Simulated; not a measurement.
# GaGe3: relaxation of cell and atoms with PBEsol

Crystal: GaGe3.

```
CELL_PARAMETERS angstrom
0.00000 3.38717 3.38717
3.38717 0.00000 3.38717
3.38717 3.38717 0.00000
ATOMIC_POSITIONS crystal
Ge 0.50000 0.50000 0.50000
Ge 0.75000 0.75000 0.75000
Ge 0.25000 0.25000 0.25000
Ga 0.00000 0.00000 0.00000
```

The cell comes from a database or a generator and needn't be the stable form of this composition.

| Quantity | Value |
| --- | --- |
| Program | unnamed code |
| Task | relaxation of cell and atoms |
| Functional | PBEsol |
| Potentials or basis | built-in PAW |
| Cutoff | 420 eV (not typed: the program's choice for these potentials) |
| k mesh | 7 × 7 × 7 |
| Occupations | fermi-dirac, width 0.05 eV |
| Spin | no spin polarisation |
| Target pressure | 10 GPa |
| Target pressure (GPa) | 10 |

```yaml
Relaxed_volume: 16.43 Å³/atom
Relaxed_cell: a = 4.530 Å, b = 4.530 Å, c = 4.530 Å, α = 60.00°, β = 60.00°, γ = 60.00°
Space_group_after_relaxing_to_0.05_Å: Fm-3m (No. 225)
Energy_change_on_relaxing_the_enthalpy_is_what_falls: +37.7 meV/atom
Ionic_steps: 5
Pressure_after_relaxing: 10.0 GPa
Band_gap_on_the_k_mesh: none (metal or under the smearing width)
```

The path:
| step | energy change (eV) | largest force (eV/Å) | volume (Å³) |
| --- | --- | --- | --- |
| 1 | 0.0000 | 0.0000 | 77.72 |
| 2 | 0.0964 | 0.0000 | 66.64 |
| 3 | 0.1634 | 0.0000 | 65.49 |
| 4 | 0.1480 | 0.0000 | 65.74 |
| 5 | 0.1509 | 0.0000 | 65.74 |

Final structure:
```cif
data_structure
_symmetry_space_group_name_H-M 'P 1'
_symmetry_Int_Tables_number 1
_cell_length_a 4.5301
_cell_length_b 4.5301
_cell_length_c 4.5301
_cell_angle_alpha 60.000
_cell_angle_beta 60.000
_cell_angle_gamma 60.000
_cell_volume 65.74
loop_
_atom_site_label
_atom_site_type_symbol
_atom_site_fract_x
_atom_site_fract_y
_atom_site_fract_z
_atom_site_occupancy
Ge1 Ge 0.50000 0.50000 0.50000 1
Ge2 Ge 0.75000 0.75000 0.75000 1
Ge3 Ge 0.25000 0.25000 0.25000 1
Ga1 Ga 0.00000 0.00000 0.00000 1
```

Levels at points of the mesh, in eV from the Fermi level:
```tsv
k point	band 24	band 25	band 26	band 27	band 28	band 29	band 30	band 31	band 32	band 33
(0.00, 0.00, 0.00)	-1.85	-1.85	-1.85	-1.58	-1.58	-1.58	0.14	0.28	0.28	0.28
```

Run time: 10 s on 2 threads of Arm Neoverse V1 (shared host), peak memory 0.4 GiB.

Caveat: the volume moved by over 15 %; the plane-wave basis is chosen anew once the cell has moved, so the energies of steps on either side of that aren't comparable; the PAW data sets come from PBE, with cores solved anew for the run's functional, which leaves a small shift of forces and pressure.
